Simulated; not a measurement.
LaFeGe: the effect of fixed moment

LaFeGe:

```
CELL_PARAMETERS angstrom
4.23181 0.00000 0.00000
-2.11590 3.66485 0.00000
0.00000 0.00000 4.28578
ATOMIC_POSITIONS crystal
La 0.00000 0.00000 0.00000
Ge 0.66667 0.33333 0.50000
Fe 0.33333 0.66667 0.50000
```

The cell comes from a database or a generator and needn't be the stable form of this composition.

Alike in all runs:

| Item | Value |
| --- | --- |
| Program | unnamed code |
| Task | single point |
| Functional | PBE |
| Potentials or basis | built-in PAW |
| Cutoff | 420 eV (not typed: the program's choice for these potentials) |
| k mesh | 6 × 6 × 5 |
| Occupations | fermi-dirac, width 0.05 eV |

```csv
fixed moment,spin,starting moments,energy over the lowest run (meV/atom),pressure (GPa)
0,"collinear spin, program default start",-,?,?
0.8,"collinear spin, ferromagnetic start","[0.0, 0.0, 0.8] μB",33.8,-2.7
1.5,"collinear spin, ferromagnetic start","[0.0, 0.0, 1.5] μB",11.2,-1.4
2.2,"collinear spin, ferromagnetic start","[0.0, 0.0, 2.2] μB",0.0,-0.1
3,"collinear spin, ferromagnetic start","[0.0, 0.0, 3.0] μB",32.0,1.3
4.5,"collinear spin, ferromagnetic start","[0.0, 0.0, 4.5] μB",218.6,4.0
6,"collinear spin, ferromagnetic start","[0.0, 0.0, 6.0] μB",779.8,7.8
```

What does the run with fixed moment 0 give?

Energy over the lowest run 62.0 meV/atom; pressure -3.9 GPa.

Worked out: A parabola through the other rows of the energy over the lowest run, of slope -216 meV/atom per unit of fixed moment there, extrapolates to 201.5 meV/atom, against the run's 62.0. A parabola through the other rows of the pressure, of slope 1.41 GPa per unit of fixed moment there, extrapolates to -3.8 GPa, against the run's -3.9.

Caveats: the total moment is fixed, so each spin has its own Fermi level; the thresholds are loose for stress.

Timing: 7 timed runs behind this (PBE single point; inputs of 3 atoms) took 1.4 to 2.6 s of wall time each (median 2.3 s), on 2 threads of AMD EPYC 9R45 (Zen 5). Launch command: `dft run input.yaml --threads 2 --pin off --max-ram 5632MiB --backend cpu --events-out ev --progress --plain --runs-dir out`. The hosts were shared with other jobs. The program was a development build.
